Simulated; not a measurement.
# The series with 12 electrons, Mg to Bh⁹⁵⁺, part 2 of 2

What does a rising nuclear charge do to the levels of a fixed set of electrons? The series is run ion by ion, each ion in its NIST ground configuration.

The radial solver; scalar-relativistic Kohn-Sham, r2SCAN, spin-polarised, spherical densities, finite nucleus. In the logs a row gives level, spin channel, occupation and eigenvalue; Etot, Ekin, Encl (electron-nucleus), Eh (Hartree) and Exc are energies, all in hartree; err is the last residual, it the number of iterations.

## Step 12: Sm⁵⁰⁺, [Ne] 3s2

Settings of this run:

```text
Z 62
configuration [Ne] 3s2 3p0 4s0 3d0
relativity scalar-relativistic
functional r2scan,r2scan
spin polarised
nucleus finite rms 5.0819 fm
c 137.035999084
```

What it wrote:

```text
1s      1   1.0000       -1852.10090448
2s      1   1.0000        -408.03444784
2p      1   3.0000        -378.88128505
3s      1   1.0000        -166.10487877
3p      1   0.0000        -157.16715400
4s      1   0.0000         -87.84146447
3d      1   0.0000        -148.34967704
1s      2   1.0000       -1852.10090448
2s      2   1.0000        -408.03444784
2p      2   3.0000        -378.88128505
3s      2   1.0000        -166.10487877
3p      2   0.0000        -157.16715400
4s      2   0.0000         -87.84146447
3d      2   0.0000        -148.34967704
Etot -7843.2318244708395
Ekin 8526.495549831849
Encl -17014.469511826108
Eh 761.5416481658908
Exc -116.7995106424704
err 4.340079684155121e-06
it 10
```

3s is the highest filled level (-4519.9 eV).

## Step 13: Ho⁵⁵⁺, [Ne] 3s2

Settings of this run:

```text
Z 67
configuration [Ne] 3s2 3p0 4s0 3d0
relativity scalar-relativistic
functional r2scan,r2scan
spin polarised
nucleus finite rms 5.2022 fm
c 137.035999084
```

What it wrote:

```text
1s      1   1.0000       -2200.07403741
2s      1   1.0000        -491.62455893
2p      1   3.0000        -453.90906874
3s      1   1.0000        -200.79901176
3p      1   0.0000        -189.38476749
4s      1   0.0000        -106.44515724
3d      1   0.0000        -178.83451288
1s      2   1.0000       -2200.07403741
2s      2   1.0000        -491.62455893
2p      2   3.0000        -453.90906874
3s      2   1.0000        -200.79901176
3p      2   0.0000        -189.38476749
4s      2   0.0000        -106.44515724
3d      2   0.0000        -178.83451288
Etot -9295.569639518455
Ekin 10268.168276634078
Encl -20271.036199318274
Eh 835.5454364367823
Exc -128.24715327104062
err 3.632726634864775e-06
it 10
```

Highest occupied level: 3s at -5464.0 eV.

## Step 14: Hf⁶⁰⁺, [Ne] 3s2

Settings of this run:

```text
Z 72
configuration [Ne] 3s2 3p0 4s0 3d0
relativity scalar-relativistic
functional r2scan,r2scan
spin polarised
nucleus finite rms 5.347 fm
c 137.035999084
```

What it wrote:

```text
1s      1   1.0000       -2584.95148248
2s      1   1.0000        -585.02286791
2p      1   3.0000        -536.28004611
3s      1   1.0000        -239.42212788
3p      1   0.0000        -224.83924630
4s      1   0.0000        -127.10527311
3d      1   0.0000        -212.22473459
1s      2   1.0000       -2584.95148248
2s      2   1.0000        -585.02286791
2p      2   3.0000        -536.28004611
3s      2   1.0000        -239.42212788
3p      2   0.0000        -224.83924630
4s      2   0.0000        -127.10527311
3d      2   0.0000        -212.22473459
Etot -10895.459453282037
Ekin 12253.921019896949
Encl -23921.15878154119
Eh 911.9287342445092
Exc -140.15042588230398
err 6.40600732329387e-06
it 9
```

The top filled level is 3s, -6515.0 eV.

## Step 15: Ir⁶⁵⁺, [Ne] 3s2

Settings of this run:

```text
Z 77
configuration [Ne] 3s2 3p0 4s0 3d0
relativity scalar-relativistic
functional r2scan,r2scan
spin polarised
nucleus finite rms 5.4032 fm
c 137.035999084
```

What it wrote:

```text
1s      1   1.0000       -3009.50371337
2s      1   1.0000        -689.08979459
2p      1   3.0000        -626.19059727
3s      1   1.0000        -282.24818125
3p      1   0.0000        -263.61614775
4s      1   0.0000        -149.93742465
3d      1   0.0000        -248.54488904
1s      2   1.0000       -3009.50371337
2s      2   1.0000        -689.08979459
2p      2   3.0000        -626.19059727
3s      2   1.0000        -282.24818125
3p      2   0.0000        -263.61614775
4s      2   0.0000        -149.93742465
3d      2   0.0000        -248.54488904
Etot -12652.217990549883
Ekin 14521.1860779852
Encl -28011.865516853362
Eh 991.0490526900089
Exc -152.5876043717284
err 5.500927555224051e-06
it 9
```

The top filled level is 3s, -7680.4 eV.

## Step 16: Pb⁷⁰⁺, [Ne] 3s2

Settings of this run:

```text
Z 82
configuration [Ne] 3s2 3p0 4s0 3d0
relativity scalar-relativistic
functional r2scan,r2scan
spin polarised
nucleus finite rms 5.5012 fm
c 137.035999084
```

What it wrote:

```text
1s      1   1.0000       -3477.00703636
2s      1   1.0000        -804.86590801
2p      1   3.0000        -723.85680815
3s      1   1.0000        -329.60569431
3p      1   0.0000        -305.81020849
4s      1   0.0000        -175.07910482
3d      1   0.0000        -287.82175792
1s      2   1.0000       -3477.00703636
2s      2   1.0000        -804.86590801
2p      2   3.0000        -723.85680815
3s      2   1.0000        -329.60569431
3p      2   0.0000        -305.81020849
4s      2   0.0000        -175.07910482
3d      2   0.0000        -287.82175792
Etot -14576.80954560532
Ekin 17116.86866977402
Encl -32601.3439663714
Eh 1073.3174652817834
Exc -165.65171428972187
err 4.783993280592705e-06
it 9
```

The top filled level is 3s, -8969.0 eV.

## Step 17: Fr⁷⁵⁺, [Ne] 3s2

Settings of this run:

```text
Z 87
configuration [Ne] 3s2 3p0 4s0 3d0
relativity scalar-relativistic
functional r2scan,r2scan
spin polarised
nucleus finite rms 5.6951 fm
c 137.035999084
```

What it wrote:

```text
1s      1   1.0000       -3991.40204011
2s      1   1.0000        -933.62411391
2p      1   3.0000        -829.51538735
3s      1   1.0000        -381.89237625
3p      1   0.0000        -351.52589817
4s      1   0.0000        -202.69514291
3d      1   0.0000        -330.08421187
1s      2   1.0000       -3991.40204011
2s      2   1.0000        -933.62411391
2p      2   3.0000        -829.51538735
3s      2   1.0000        -381.89237625
3p      2   0.0000        -351.52589817
4s      2   0.0000        -202.69514291
3d      2   0.0000        -330.08421187
Etot -16682.31983031014
Ekin 20100.832743653846
Encl -37762.91440800785
Eh 1159.2184422777163
Exc -179.45660823385697
err 8.692828237123588e-06
it 8
```

The top filled level is 3s, -10391.8 eV.

## Step 18: U⁸⁰⁺, [Ne] 3s2

Settings of this run:

```text
Z 92
configuration [Ne] 3s2 3p0 4s0 3d0
relativity scalar-relativistic
functional r2scan,r2scan
spin polarised
nucleus finite rms 5.8571 fm
c 137.035999084
```

What it wrote:

```text
1s      1   1.0000       -4557.68522974
2s      1   1.0000       -1076.97258151
2p      1   3.0000        -943.42373640
3s      1   1.0000        -439.60359448
3p      1   0.0000        -400.87775783
4s      1   0.0000        -232.98839808
3d      1   0.0000        -375.36275395
1s      2   1.0000       -4557.68522974
2s      2   1.0000       -1076.97258151
2p      2   3.0000        -943.42373640
3s      2   1.0000        -439.60359448
3p      2   0.0000        -400.87775783
4s      2   0.0000        -232.98839808
3d      2   0.0000        -375.36275395
Etot -18985.04249446388
Ekin 23553.682064232387
Encl -43593.928360031
Eh 1249.354049633294
Exc -194.1502482985601
err 7.979221125459802e-06
it 8
```

Highest occupied level: 3s at -11962.2 eV.

## Step 19: Bk⁸⁵⁺, [Ne] 3s2

Settings of this run:

```text
Z 97
configuration [Ne] 3s2 3p0 4s0 3d0
relativity scalar-relativistic
functional r2scan,r2scan
spin polarised
nucleus finite rms 5.8153 fm
c 137.035999084
```

What it wrote:

```text
1s      1   1.0000       -5182.48203567
2s      1   1.0000       -1237.01572760
2p      1   3.0000       -1065.85980223
3s      1   1.0000        -503.37679705
3p      1   0.0000        -453.99074811
4s      1   0.0000        -266.21646680
3d      1   0.0000        -423.68914885
1s      2   1.0000       -5182.48203567
2s      2   1.0000       -1237.01572760
2p      2   3.0000       -1065.85980223
3s      2   1.0000        -503.37679705
3p      2   0.0000        -453.99074811
4s      2   0.0000        -266.21646680
3d      2   0.0000        -423.68914885
Etot -21506.090583595287
Ekin 27589.960433923683
Encl -50230.6234971473
Eh 1344.507301997639
Exc -209.93482236930745
err 7.174857330074819e-06
it 8
```

Highest occupied level: 3s at -13697.6 eV.

## Step 20: No⁹⁰⁺, [Ne] 3s2

Settings of this run:

```text
Z 102
configuration [Ne] 3s2 3p0 4s0 3d0
relativity scalar-relativistic
functional r2scan,r2scan
spin polarised
nucleus finite rms 5.8989 fm
c 137.035999084
```

What it wrote:

```text
1s      1   1.0000       -5872.93206854
2s      1   1.0000       -1416.22892214
2p      1   3.0000       -1197.13121753
3s      1   1.0000        -573.95580273
3p      1   0.0000        -511.00339238
4s      1   0.0000        -302.67641720
3d      1   0.0000        -475.09831004
1s      2   1.0000       -5872.93206854
2s      2   1.0000       -1416.22892214
2p      2   3.0000       -1197.13121753
3s      2   1.0000        -573.95580273
3p      2   0.0000        -511.00339238
4s      2   0.0000        -302.67641720
3d      2   0.0000        -475.09831004
Etot -24268.801588334438
Ekin 32346.35413360878
Encl -57833.65064167945
Eh 1445.5371476850846
Exc -227.0422279488517
err 6.5020810977063e-06
it 8
```

3s is the highest filled level (-15618.1 eV).

## Step 21: Bh⁹⁵⁺, [Ne] 3s2

Settings of this run:

```text
Z 107
configuration [Ne] 3s2 3p0 4s0 3d0
relativity scalar-relativistic
functional r2scan,r2scan
spin polarised
nucleus finite rms 5.9733 fm
c 137.035999084
```

What it wrote:

```text
1s      1   1.0000       -6639.15983931
2s      1   1.0000       -1617.99864323
2p      1   3.0000       -1337.56677837
3s      1   1.0000        -652.33762420
3p      1   0.0000        -572.06529316
4s      1   0.0000        -342.76024985
3d      1   0.0000        -529.62535914
1s      2   1.0000       -6639.15983931
2s      2   1.0000       -1617.99864323
2p      2   3.0000       -1337.56677837
3s      2   1.0000        -652.33762420
3p      2   0.0000        -572.06529316
4s      2   0.0000        -342.76024985
3d      2   0.0000        -529.62535914
Etot -27305.240328521475
Ekin 38028.82166234009
Encl -66641.89312210481
Eh 1553.646231793689
Exc -245.81510055044134
err 5.9863093148344675e-06
it 8
```

3s is the highest filled level (-17751.0 eV).

## Step 22: All runs together

What follows sums up all 2 parts.

```csv
ion,E (hartree),ε(1s) (eV),ε(2s) (eV),ε(2p) (eV),ε(3s) (eV),<r>(3s) (bohr)
Mg,-200.37071,-1268.9,-83.015,-48.130,-4.818,3.177
Cl⁵⁺,-454.33777,-2854.3,-342.24,-279.36,-89.666,1.317
Ti¹⁰⁺,-815.96217,-5137.9,-779.01,-685.52,-254.16,0.8676
Co¹⁵⁺,-1286.44010,-8126.6,-1392.8,-1264.6,-496.70,0.6497
Ge²⁰⁺,-1867.54098,-11833.2,-2186.9,-2017.5,-818.09,0.5193
Rb²⁵⁺,-2561.52522,-16274.4,-3166.0,-2945.8,-1219.8,0.4319
Mo³⁰⁺,-3371.16490,-21471,-4336.2,-4051.7,-1703.8,0.3691
Ag³⁵⁺,-4299.80310,-27448,-5704.9,-5337.8,-2272.5,0.3215
Te⁴⁰⁺,-5351.41270,-34236,-7281.3,-6807.2,-2928.9,0.2842
La⁴⁵⁺,-6530.7125,-41872,-9076.3,-8463.2,-3676.6,0.2541
Sm⁵⁰⁺,-7843.2318,-50398,-11103.2,-10309.9,-4519.9,0.2292
Ho⁵⁵⁺,-9295.5696,-59867,-13377.8,-12351.5,-5464.0,0.2081
Hf⁶⁰⁺,-10895.4595,-70340,-15919.3,-14592.9,-6515.0,0.1901
Ir⁶⁵⁺,-12652.2180,-81893,-18751.1,-17039.5,-7680.4,0.1745
Pb⁷⁰⁺,-14576.8095,-94614,-21902,-19697.1,-8969.0,0.1607
Fr⁷⁵⁺,-16682.3198,-108612,-25405,-22572,-10391.8,0.1484
U⁸⁰⁺,-18985.0425,-124021,-29306,-25672,-11962.2,0.1373
Bk⁸⁵⁺,-21506.0906,-141023,-33661,-29004,-13697.6,0.1273
No⁹⁰⁺,-24268.8016,-159811,-38538,-32576,-15618.1,0.1180
Bh⁹⁵⁺,-27305.2403,-180661,-44028,-36397,-17751.0,0.1095
```

From Mg to Bh⁹⁵⁺ the 3s level deepens by a factor 3684 and shrinks by a factor 29.0. The order of these tabulated levels, which need not hold every outer shell, does not change along the series.

Timing: 20 timed runs behind this took 0.08 to 0.11 s of wall time each (median 0.09 s), on one thread (processor not recorded).
